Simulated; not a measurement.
**Sr3Mo: one candidate of a structure search**

Aim: relax a trial structure of Sr3Mo and see where it ends.

Computed with an electronic-structure code (DFT PBE, scalar-relativistic, plane waves, PAW, unless a step's input says otherwise).

1 further run of the same task is left out (it didn't finish).

### 1 The system as given

It takes space group Pm-3n (No. 223, cubic). The conventional cell has a = 6.172 Å, b = 6.172 Å, c = 6.172 Å, α = 90.00°, β = 90.00°, γ = 90.00°. Around Sr (site symmetry -4m2) lie 2 Sr at 3.09 Å and 4 Mo at 3.45 Å. Mo (site symmetry m-3) is surrounded by 12 Sr at 3.45 Å.

Coordinates:

```
Sr Mo
1.0
     6.17235    0.00000    0.00000
     0.00000    6.17235    0.00000
     0.00000    0.00000    6.17235
Sr Mo
6 2
Direct
  0.00000 0.25000 0.50000
  0.00000 0.75000 0.50000
  0.25000 0.50000 0.00000
  0.75000 0.50000 0.00000
  0.50000 0.00000 0.25000
  0.50000 0.00000 0.75000
  0.50000 0.50000 0.50000
  0.00000 0.00000 0.00000
```

The cell is invented: species swapped into a database cell of Ti3Pt (Pm-3n, No. 223), with Sr on the Ti sites and Mo on the Pt sites. Its size is a rough estimate.

### 2 Probe: one point on a coarse mesh

The input, input.yaml:

```yaml
crystal:
  lattice:
    - [6.1723491, 0.0, 0.0]
    - [0.0, 6.1723491, 0.0]
    - [0.0, 0.0, 6.1723491]
  atoms:
    - { symbol: Sr, position: [0.0, 0.25, 0.5] }
    - { symbol: Sr, position: [0.0, 0.75, 0.5] }
    - { symbol: Sr, position: [0.25, 0.5, 0.0] }
    - { symbol: Sr, position: [0.75, 0.5, 0.0] }
    - { symbol: Sr, position: [0.5, 0.0, 0.25] }
    - { symbol: Sr, position: [0.5, 0.0, 0.75] }
    - { symbol: Mo, position: [0.5, 0.5, 0.5] }
    - { symbol: Mo, position: [0.0, 0.0, 0.0] }
basis:
  ecutwfc: 420
kpoints:
  mp_grid: { grid: [4, 4, 4] }
hamiltonian:
  xc: pbe
scf:
  occupations: { method: gaussian, width: 0.1 }
  lower_state_search: "off"
output:
  forces: true
  stress: true
  eigenvalues: true
```

Run with:

```console
> dft run input.yaml --threads 1 --pin off --max-ram 2048MiB --backend cpu --events-out ev --progress --plain --runs-dir out
```

Log (excerpt; [...] marks lines left out):

```text
Warning: RAYON_NUM_THREADS=1 ignored (pool sized by the plan → 1); use --threads N
[...]
Pseudopotentials: kind: paw
Pseudopotential: Sr, paw, valence charge 10, recommended cutoff 420 eV (normal), Sr.paw
Pseudopotential: Mo, paw, valence charge 14, recommended cutoff 420 eV (normal), Mo.paw
Functional definition: PBE
[...]
Crystal: 8 atoms, lattice volume = 235.153 Å³
Basis set: ecut = 420 eV, 4625 PW (Γ), exchange–correlation on 90×90×90 points (8 copies of the dense FFT grid, shifted against one another)
Bands: 53, of which v1, the nominal top of the filled ones, is band 44 counted from 1 (43 counted from 0)
Symmetry: 48 space group operations
Space group: Pm-3n (ITA 223), of the structure as read, at distance tolerance 6.2e-5 Å
[...]
Entropy (-TS):   -0.074961 eV (-9.370 meV/atom)
Fermi energy:    10.238272 eV
[...]
--- Forces (eV/Å), atoms counted from 1 ---
  atom   1  Sr    -0.00000000    -0.00000000     0.00000000
  atom   2  Sr     0.00000000     0.00000000     0.00000000
  atom   3  Sr     0.00000000    -0.00000000    -0.00000000
  atom   4  Sr     0.00000000     0.00000000     0.00000000
  atom   5  Sr     0.00000000     0.00000000     0.00000000
  atom   6  Sr     0.00000000     0.00000000     0.00000000
  atom   7  Mo     0.00000000     0.00000000     0.00000000
  atom   8  Mo     0.00000000    -0.00000000     0.00000000
[...]
--- Stress (GPa, compression-positive) ---
        6.402196      -0.000000       0.000000
        0.000000       6.402196       0.000000
        0.000000       0.000000       6.402196
  P = ⅓ Tr σ = 6.4022 GPa (64.022 kbar)
--- Band table (eV; the first three rows and the last of 10) ---
[...]
```

Run time: 6.8 s. Hardware: 1 thread of Arm Neoverse V2, shared host; peak memory 0.46 GiB.

Read-out: pressure 6.4 GPa, largest force 0.00 eV/Å, gap on this mesh none (metal). A cheap, loose relaxation comes first.

### 3 Rough relaxation on the coarse mesh

input.yaml: that of step 2 with these lines changed.

```diff
@@ -27 +27,6 @@
   eigenvalues: true
+relax:
+  adjacent_minimum: "off"
+  f_tol: 0.04
+  max_steps: 70
+  cell: { stress_tol: 0.4 }
```

Run with:

```console
> dft run input.yaml --threads 1 --pin off --max-ram 2048MiB --backend cpu --events-out ev --progress --plain --runs-dir out
```

Log:

```text
Warning: RAYON_NUM_THREADS=1 ignored (pool sized by the plan → 1); use --threads N
Engine: dft, aarch64-unknown-linux-gnu
[... 4 set-up lines as earlier in the session ...]
  parameter kappa = 0.804
  parameter beta = 0.06672455060314922
  exchange = pbe_x(kappa = kappa, mu = beta*pi^2/3)
  correlation = pbe_c(beta = beta)
Crystal: 8 atoms, lattice volume = 235.153 Å³
Basis set: ecut = 420 eV, 4625 PW (Γ), exchange–correlation on 90×90×90 points (8 copies of the dense FFT grid, shifted against one another)
Bands: 53, of which v1, the nominal top of the filled ones, is band 44 counted from 1 (43 counted from 0)
[... 2 set-up lines as earlier in the session ...]
k-points: 10 of 64
Non-local potential: Sr, projectors of the file, l = 0: 3, l = 1: 2, l = 2: 2
Non-local potential: Mo, projectors of the file, l = 0: 3, l = 1: 2, l = 2: 2, l = 3: 1
PAW form: soft (Blöchl's): semilocal exchange-correlation on the pseudo side does not see the compensation charge
PAW one-centre angular grid: Sr, 110 points (default); XC on 64 Gauss nodes
PAW one-centre angular grid: Mo, 590 points (default); XC on 64 Gauss nodes
Initial density: superposition of atomic densities (neutral atoms: chi_scale 0, normalization atom), corrected by the library's trained network
Initial wavefunctions: pseudopotential atomic-orbital guess
Functional: x = pbe(κ = 0.804, μ = 0.2195149727645171), c = pbe(β = 0.06672455060314922)
SCF iter   1: F=—  HF=-31167.948735 eV  |F-HF|=—  |Δ(HF+E_count)|=         —  Δρ=7.62e-3  dr2=4.10e-1  ethr=1.77e-3  ⟨swp⟩=10.1  Hψ=2428  notcnv=0
preconditioner: auto → Kerker (q_TF=auto, 2.316 Å⁻¹)  [metal: Δε(μ)=0.022 eV  Ē_g=11.664 eV  σ=0.100 eV  W_gap=0.12  n_scr=56 (ndim 8)  ℏωp=18.8 eV  f_vac=0.000  D(μ)=14.99/eV (n_scr^D=170)]
SCF iter   2: F=—  HF=-31167.932812 eV  |F-HF|=—  |Δ(HF+E_count)|=   1.59e-2  Δρ=2.15e-3  dr2=2.81e-2  ethr=4.66e-4  ⟨swp⟩=2.0  Hψ=648  notcnv=0  defer=1
SCF iter   3: F=—  HF=-31167.933878 eV  |F-HF|=—  |Δ(HF+E_count)|=   1.07e-3  Δρ=7.02e-4  dr2=1.28e-3  ethr=3.20e-5  ⟨swp⟩=2.0  Hψ=617  notcnv=0  defer=1
SCF iter   4: F=—  HF=-31167.934183 eV  |F-HF|=—  |Δ(HF+E_count)|=   3.05e-4  Δρ=3.80e-4  dr2=7.87e-4  ethr=1.45e-6  ⟨swp⟩=2.0  Hψ=879  notcnv=0  defer=1
SCF iter   5: F=—  HF=-31167.934145 eV  |F-HF|=—  |Δ(HF+E_count)|=   3.73e-5  Δρ=5.02e-5  dr2=9.27e-6  ethr=8.94e-7  ⟨swp⟩=2.0  Hψ=606  notcnv=0  defer=1
SCF iter   6: F=—  HF=-31167.933964 eV  |F-HF|=—  |Δ(HF+E_count)|=   1.81e-4  Δρ=1.36e-5  dr2=4.41e-7  ethr=1.05e-8  ⟨swp⟩=2.9  Hψ=967  notcnv=0  defer=1
SCF iter   7: F=—  HF=-31167.933964 eV  |F-HF|=—  |Δ(HF+E_count)|=   1.45e-7  Δρ=6.32e-6  dr2=1.82e-7  ethr=1.14e-10  ⟨swp⟩=10.8  Hψ=2479  notcnv=0
SCF iter   8: F=-31167.933964 eV  HF=-31167.933964 eV  |F-HF|=2.90e-9  |Δ(HF+E_count)|=   1.35e-8  Δρ=1.19e-6  dr2=4.41e-9  ethr=1.14e-10  ⟨swp⟩=5.0  Hψ=1610  notcnv=0
SCF 1 converged in 8 iterations: F = -31167.933964 eV  dr2 = 4.41e-9
relax step   1: F+E_penalty+E_count = -31167.93396442 eV  Δ(F+E_penalty+E_count) = +0.000e0 eV  max|allowed force component| = 3.267e-17 eV/Å  Δτ_max = 0.0000 Å  P = +6.402 GPa  Ω = 235.153 Å³  (8 SCF iters, dr2 threshold 1.00e-7 eV, accepted)
Crystal: 8 atoms, lattice volume = 271.249 Å³
Basis set: ecut = 420 eV, 5377 PW (Γ), exchange–correlation on 90×90×90 points (8 copies of the dense FFT grid, shifted against one another)
Initial density: handed on by an earlier stage of this run
Initial wavefunctions: those handed on with the density
SCF iter   1: F=—  HF=-31169.188822 eV  |F-HF|=—  |Δ(HF+E_count)|=         —  Δρ=2.54e-2  dr2=5.36e0  ethr=3.10e-3  ⟨swp⟩=8.9  Hψ=2117  notcnv=0
preconditioner: auto → Kerker (q_TF=auto, 2.262 Å⁻¹)  [metal: Δε(μ)=0.041 eV  Ē_g=1.788 eV  σ=0.100 eV  W_gap=0.22  n_scr=56 (ndim 8)  ℏωp=11.0 eV  f_vac=0.000  D(μ)=17.45/eV (n_scr^D=178)]
SCF iter   2: F=—  HF=-31168.825441 eV  |F-HF|=—  |Δ(HF+E_count)|=   3.63e-1  Δρ=9.55e-3  dr2=7.68e-1  ethr=3.10e-3  ⟨swp⟩=1.4  Hψ=617  notcnv=0  defer=1
SCF iter   3: F=—  HF=-31168.781432 eV  |F-HF|=—  |Δ(HF+E_count)|=   4.40e-2  Δρ=1.51e-3  dr2=6.03e-3  ethr=8.73e-4  ⟨swp⟩=2.3  Hψ=668  notcnv=0  defer=9
SCF iter   4: F=—  HF=-31168.784027 eV  |F-HF|=—  |Δ(HF+E_count)|=   2.60e-3  Δρ=6.70e-4  dr2=3.23e-3  ethr=6.85e-6  ⟨swp⟩=2.1  Hψ=880  notcnv=0  defer=9
SCF iter   5: F=—  HF=-31168.783888 eV  |F-HF|=—  |Δ(HF+E_count)|=   1.39e-4  Δρ=1.35e-4  dr2=6.22e-5  ethr=3.67e-6  ⟨swp⟩=2.0  Hψ=603  notcnv=0  defer=9
SCF iter   6: F=—  HF=-31168.783737 eV  |F-HF|=—  |Δ(HF+E_count)|=   1.51e-4  Δρ=8.99e-5  dr2=6.11e-5  ethr=7.06e-8  ⟨swp⟩=2.2  Hψ=629  notcnv=0  defer=14
SCF iter   7: F=—  HF=-31168.783735 eV  |F-HF|=—  |Δ(HF+E_count)|=   2.28e-6  Δρ=2.85e-5  dr2=5.64e-6  ethr=6.95e-8  ⟨swp⟩=1.7  Hψ=544  notcnv=0  defer=14
SCF iter   8: F=-31168.783734 eV  HF=-31168.783735 eV  |F-HF|=1.01e-7  |Δ(HF+E_count)|=   4.11e-7  Δρ=4.42e-6  dr2=1.15e-7  ethr=9.09e-10  ⟨swp⟩=11.8  Hψ=2138  notcnv=0
SCF 2 converged in 8 iterations: F = -31168.783734 eV  dr2 = 1.15e-7
relax step   2: F+E_penalty+E_count = -31168.78373441 eV  Δ(F+E_penalty+E_count) = -8.498e-1 eV  max|allowed force component| = 7.391e-17 eV/Å  Δτ_max = 0.0000 Å  P = +1.583 GPa  Ω = 271.249 Å³  energy of the carried Pulay correction = -1.623e-3 eV  (8 SCF iters, dr2 threshold 8.00e-7 eV, accepted)
Crystal: 8 atoms, lattice volume = 285.625 Å³
Basis set: ecut = 420 eV, 5575 PW (Γ), exchange–correlation on 90×90×90 points (8 copies of the dense FFT grid, shifted against one another)
iter 1 solved again at ethr=8.03e-4 eV; its pass at ethr=3.10e-3 eV (dr2=7.06e-1 eV) is discarded
SCF iter   1: F=—  HF=-31168.923438 eV  |F-HF|=—  |Δ(HF+E_count)|=         —  Δρ=9.41e-3  dr2=7.97e-1  ethr=8.03e-4  ⟨swp⟩=1.0  Hψ=2366  notcnv=0
eigensolver tolerance schedule calibrated: the retry pair's looser diagonalisation under-reported the residual by θ = 0.11 (0.19/decade); ethr = c·dr2/N_el runs at the constant in force after the calibration composes with the one it found (an armed cap, an earlier calibration), c = 2.7e-2
preconditioner: auto → Kerker (q_TF=auto, 2.242 Å⁻¹)  [metal: Δε(μ)=0.082 eV  Ē_g=1.697 eV  σ=0.100 eV  W_gap=0.41  n_scr=56 (ndim 8)  ℏωp=10.8 eV  f_vac=0.000  D(μ)=18.99/eV (n_scr^D=202)]
SCF iter   2: F=—  HF=-31168.867526 eV  |F-HF|=—  |Δ(HF+E_count)|=   5.59e-2  Δρ=2.57e-3  dr2=5.93e-2  ethr=2.42e-4  ⟨swp⟩=2.0  Hψ=623  notcnv=0
SCF iter   3: F=—  HF=-31168.863902 eV  |F-HF|=—  |Δ(HF+E_count)|=   3.62e-3  Δρ=5.24e-4  dr2=4.96e-4  ethr=1.80e-5  ⟨swp⟩=2.3  Hψ=654  notcnv=0
SCF iter   4: F=—  HF=-31168.863973 eV  |F-HF|=—  |Δ(HF+E_count)|=   7.13e-5  Δρ=1.28e-4  dr2=9.27e-5  ethr=1.50e-7  ⟨swp⟩=2.9  Hψ=1023  notcnv=0
SCF iter   5: F=—  HF=-31168.863982 eV  |F-HF|=—  |Δ(HF+E_count)|=   8.63e-6  Δρ=5.96e-5  dr2=3.69e-5  ethr=2.81e-8  ⟨swp⟩=3.8  Hψ=1049  notcnv=0
SCF iter   6: F=—  HF=-31168.863979 eV  |F-HF|=—  |Δ(HF+E_count)|=   2.16e-6  Δρ=2.37e-5  dr2=5.90e-6  ethr=1.12e-8  ⟨swp⟩=2.0  Hψ=624  notcnv=0
SCF iter   7: F=-31168.863979 eV  HF=-31168.863979 eV  |F-HF|=1.18e-7  |Δ(HF+E_count)|=   4.07e-7  Δρ=3.55e-6  dr2=1.37e-7  ethr=2.42e-10  ⟨swp⟩=5.5  Hψ=2428  notcnv=0
SCF 3 converged in 7 iterations: F = -31168.863979 eV  dr2 = 1.37e-7
relax step   3: F+E_penalty+E_count = -31168.86397888 eV  Δ(F+E_penalty+E_count) = -8.024e-2 eV  max|allowed force component| = 5.434e-17 eV/Å  Δτ_max = 0.0000 Å  P = +0.264 GPa  Ω = 285.625 Å³  energy of the carried Pulay correction = -2.207e-3 eV  (7 SCF iters, dr2 threshold 8.00e-7 eV, accepted)
Initial wavefunctions: pseudopotential atomic-orbital guess (no wavefunctions were taken with the density)
iter 1 solved again at ethr=5.69e-6 eV; its pass at ethr=3.10e-3 eV (dr2=5.01e-3 eV) is discarded
SCF iter   1: F=—  HF=-31168.867062 eV  |F-HF|=—  |Δ(HF+E_count)|=         —  Δρ=1.76e-4  dr2=5.99e-6  ethr=5.69e-6  ⟨swp⟩=3.3  Hψ=3897  notcnv=0
eigensolver tolerance schedule: the retry pair's looser diagonalisation over-reported the residual by 835.86 of it (diagonalisation noise at an unbounded share of the residual, at the tolerance the schedule requests for it); recorded, not acted on — ethr = c·dr2/N_el stays at c = 1.0e-1
preconditioner: auto → Kerker (q_TF=auto, 2.242 Å⁻¹)  [metal: Δε(μ)=0.005 eV  Ē_g=1.668 eV  σ=0.100 eV  W_gap=0.03  n_scr=56 (ndim 8)  ℏωp=10.8 eV  f_vac=0.000  D(μ)=19.34/eV (n_scr^D=202)]
SCF iter   2: F=—  HF=-31168.867174 eV  |F-HF|=—  |Δ(HF+E_count)|=   1.13e-4  Δρ=8.98e-5  dr2=1.70e-6  ethr=6.81e-9  ⟨swp⟩=3.1  Hψ=1051  notcnv=0
SCF iter   3: F=—  HF=-31168.867264 eV  |F-HF|=—  |Δ(HF+E_count)|=   8.98e-5  Δρ=6.38e-6  dr2=8.07e-8  ethr=1.93e-9  ⟨swp⟩=2.4  Hψ=986  notcnv=0
SCF iter   4: F=—  HF=-31168.867264 eV  |F-HF|=—  |Δ(HF+E_count)|=   1.54e-7  Δρ=1.63e-6  dr2=5.93e-9  ethr=9.17e-11  ⟨swp⟩=2.0  Hψ=600  notcnv=0
iter 5 did not close the SCF: its close was put off for the readings that it lacked (scf_convergence_deferred on its scf_iter line)
SCF iter   5: F=-31168.867264 eV  HF=-31168.867264 eV  |F-HF|=2.55e-10  |Δ(HF+E_count)|=  6.73e-10  Δρ=3.54e-7  dr2=4.64e-10  ethr=6.74e-12  ⟨swp⟩=2.3  Hψ=891  notcnv=0
SCF iter   6: F=-31168.867264 eV  HF=-31168.867264 eV  |F-HF|=0.00e0  |Δ(HF+E_count)|=  4.37e-11  Δρ=9.62e-8  dr2=2.98e-11  ethr=1.00e-12  ⟨swp⟩=3.9  Hψ=1825  notcnv=0
SCF 4 converged in 6 iterations: F = -31168.867264 eV  dr2 = 2.98e-11
relax step   4: F+E_penalty+E_count = -31168.86726437 eV  Δ(F+E_penalty+E_count) = -3.285e-3 eV  max|allowed force component| = 3.643e-17 eV/Å  Δτ_max = 0.0000 Å  P = +0.276 GPa  Ω = 285.625 Å³  stress off target by 2.76e-1 GPa  SCF on the basis re-selected at this cell (its energy is not comparable with the rows above)  (6 SCF iters)
basis re-selected at this cell: Δ(F+E_penalty+E_count) = -3.285e-3 eV, ΔP = +0.013 GPa vs the last step (what re-selecting the basis moved, of the pressure what is left beyond the Pulay correction that the steps carried, after the strain that the cell walked since its last selection, with what the two solves' SCF thresholds leave and, on support functions, any second-order correction that the steps lacked; it is no measure of the basis error at this ecutwfc). This SCF's stress stands 2.76e-1 GPa from its target on what of the cell is left free (relax.cell.stress_tol is 4.00e-1 GPa) and its largest allowed force component is 3.64e-17 eV/Å (relax.f_tol is 4.00e-2 eV/Å): within both
SCF converged after 6 iterations
Free energy (F): -31168.867264 eV
Harris-Foulkes:  -31168.867264 eV  (|F-HF|=0.00e0)
Internal energy: -31168.770598 eV  (E = F + TS)
E sigma→0 (E₀):  -31168.818931 eV
Entropy (-TS):   -0.096666 eV (-12.083 meV/atom)
Fermi energy:    8.060524 eV
--- Per-component energies (eV) ---
  E_band       = -1026.366262
  E_kinetic    = 2340.523925
  E_local      = -6823.320436  (includes V_loc(G=0)·N_el)
  E_nonlocal   = 1510.127170
  E_hartree    = 1946.820910
  E_xc         = -1394.269301
  E_vxc        = -1413.349673  (∫ρ·V_xc dr)
  E_paw        = -22572.567897  (= ΣΔE_a)
  E_vpaw       = -533.988995  (= ΣTr[D̂ρ^β])
  E_aug_tail   = 0.000081  (compensation charges beyond the density's cutoff)
  E_ewald      = -6176.085050
  E_smearing   = -0.096666  (= −TS)
  E_closure    = 0.000000  (closes the sum)
  Σ components = -31168.867264   (vs F -31168.867264, Δ=0.00e0)
--- Forces (eV/Å), atoms counted from 1 ---
  atom   1  Sr     0.00000000     0.00000000    -0.00000000
  atom   2  Sr    -0.00000000    -0.00000000     0.00000000
  atom   3  Sr    -0.00000000    -0.00000000    -0.00000000
  atom   4  Sr    -0.00000000     0.00000000     0.00000000
  atom   5  Sr     0.00000000     0.00000000    -0.00000000
  atom   6  Sr    -0.00000000    -0.00000000    -0.00000000
  atom   7  Mo     0.00000000     0.00000000     0.00000000
  atom   8  Mo     0.00000000     0.00000000     0.00000000
  max |Σ_I F_I| component: 6.01e-17 eV/Å
--- Stress (GPa, compression-positive) ---
        0.276463       0.000000      -0.000000
        0.000000       0.276463       0.000000
       -0.000000       0.000000       0.276463
  P = ⅓ Tr σ = 0.2765 GPa (2.765 kbar)
--- Band table (eV; the first three rows and the last of 10) ---
  k-point 0: bands = ["-52.1399", "-52.1399", "-27.6014", "-27.5698", "-27.5698", "-27.4664", "-27.4664", "-27.4664", "-26.2119", "-26.2119", "-26.2119", "-26.2118", "-26.2118", "-26.2118", "-10.3100", "-10.3100", "-10.2095", "-9.6953", "-9.6953", "-9.6953", "-9.4657", "-9.4657", "-9.4657", "-9.4519", "-9.4519", "-9.4519", "-9.3947", "-9.3947", "-9.3947", "-9.2157", "-9.2157", "-9.2157", "4.1326", "6.6077", "6.8853", "6.8853", "7.7223", "7.7223", "7.7223", "8.0071", "8.0071", "8.0599", "8.0599", "8.0599", "8.3261", "8.3261", "8.3261", "8.5253", "8.5253", "8.5253", "8.7629", "8.7629", "8.7629"]
  k-point 1: bands = ["-52.1399", "-52.1399", "-27.5943", "-27.5735", "-27.5576", "-27.4830", "-27.4664", "-27.4664", "-26.2120", "-26.2120", "-26.2119", "-26.2119", "-26.2117", "-26.2116", "-10.3031", "-10.2710", "-10.1190", "-9.6915", "-9.6915", "-9.6572", "-9.4942", "-9.4942", "-9.4883", "-9.4554", "-9.4165", "-9.4165", "-9.4052", "-9.4046", "-9.4046", "-9.3828", "-9.2164", "-9.2164", "4.4347", "6.2001", "6.7624", "7.0712", "7.4944", "7.4944", "7.7620", "7.7707", "7.9425", "8.0096", "8.0096", "8.1617", "8.2014", "8.4144", "8.4592", "8.4592", "8.7343", "8.7343", "8.8286", "8.9576", "8.9576"]
  k-point 2: bands = ["-52.1399", "-52.1399", "-27.5827", "-27.5827", "-27.5219", "-27.5219", "-27.4663", "-27.4663", "-26.2120", "-26.2120", "-26.2119", "-26.2119", "-26.2114", "-26.2114", "-10.2848", "-10.2848", "-9.7708", "-9.7708", "-9.6882", "-9.6882", "-9.5693", "-9.5693", "-9.5024", "-9.5024", "-9.4304", "-9.4304", "-9.4222", "-9.4222", "-9.3932", "-9.3932", "-9.2171", "-9.2171", "5.2346", "5.2346", "6.9383", "6.9383", "7.3677", "7.3677", "7.8007", "7.8007", "7.8959", "7.8959", "7.9210", "7.9210", "8.2747", "8.2747", "8.6462", "8.6462", "8.8223", "8.8223", "9.2465", "9.2465", "9.3643"]
  k-point 9: bands = ["-52.1399", "-52.1399", "-27.5242", "-27.5242", "-27.5242", "-27.5242", "-27.5242", "-27.5242", "-26.2115", "-26.2115", "-26.2115", "-26.2115", "-26.2115", "-26.2115", "-9.7903", "-9.7903", "-9.7903", "-9.7903", "-9.7903", "-9.7903", "-9.6479", "-9.6479", "-9.4847", "-9.4847", "-9.4847", "-9.4847", "-9.4847", "-9.4847", "-9.4309", "-9.4309", "-9.4309", "-9.4309", "6.5030", "6.5030", "6.8882", "6.8882", "6.8882", "6.8882", "6.8882", "6.8882", "7.8187", "7.8187", "7.8187", "7.8187", "8.5722", "8.5722", "8.5722", "8.5722", "8.5722", "8.5722", "9.7418", "9.7418", "9.7418"]
--- Relaxed structure (3 steps of the walk, 3 accepted, 1 SCFs on fresh bases) ---
  F+E_penalty+E_count = -31168.86726437 eV   max|allowed force component| = 3.643e-17 eV/Å   (the final SCF, on the basis selected at the relaxed cell)
  cell:  # Å, volume = 285.6245 Å³
    - [6.585647872769396, 1.8055593228630336e-33, 3.081487911019577e-33]
    - [-1.2759285881565436e-33, 6.585647872769396, 0.0]
    - [3.081487911019577e-33, 0.0, 6.585647872769396]
  atoms:
    - { symbol: Sr, position: [3.4176536486111008e-34, 0.25, 0.5] }
    - { symbol: Sr, position: [-1.2627279529105207e-34, 0.75, 0.5] }
    - { symbol: Sr, position: [0.25, 0.5, 1.578003658013019e-34] }
    - { symbol: Sr, position: [0.75, 0.5, -8.613202252800096e-36] }
    - { symbol: Sr, position: [0.5, 6.539533182126043e-34, 0.25] }
    - { symbol: Sr, position: [0.5, 6.7475501421936705e-34, 0.75] }
    - { symbol: Mo, position: [0.5, 0.5, 0.5] }
    - { symbol: Mo, position: [8.304427077699821e-35, -1.4691197804776203e-34, -8.613202252800205e-36] }
```

Wall time 31 s (1 thread of Arm Neoverse V2, shared host); peak memory 0.49 GiB.

The steps of the relaxation:

```
step  E - E(step 1) (eV/cell)  largest force component (eV/Å)  pressure (GPa)  volume (Å³)
   1                   0.0000                          0.0000            6.40       235.15
   2                  -0.8498                          0.0000            1.58       271.25
   3                  -0.9300                          0.0000            0.26       285.62
   4                  -0.9333                          0.0000            0.28       285.62
```

Step 1 is the start. Step 4 repeats the geometry before it on a plane-wave basis chosen anew for that cell, so its energy need not be comparable with the rows above.

|  | before | after | change |
| --- | --- | --- | --- |
| a (Å) | 6.172 | 6.586 | +6.7 % |
| b (Å) | 6.172 | 6.586 | +6.7 % |
| c (Å) | 6.172 | 6.586 | +6.7 % |
| volume (Å³/atom) | 29.39 | 35.70 | +21.5 % |
| shortest distance (Å) | 3.086 | 3.293 | +6.7 % |
| space group (0.01 Å) | Pm-3n | Pm-3n | same |

The run keeps the 48 symmetry operations of the start, so it could not have lowered the symmetry.

(Part 1 of 3 ends here.)
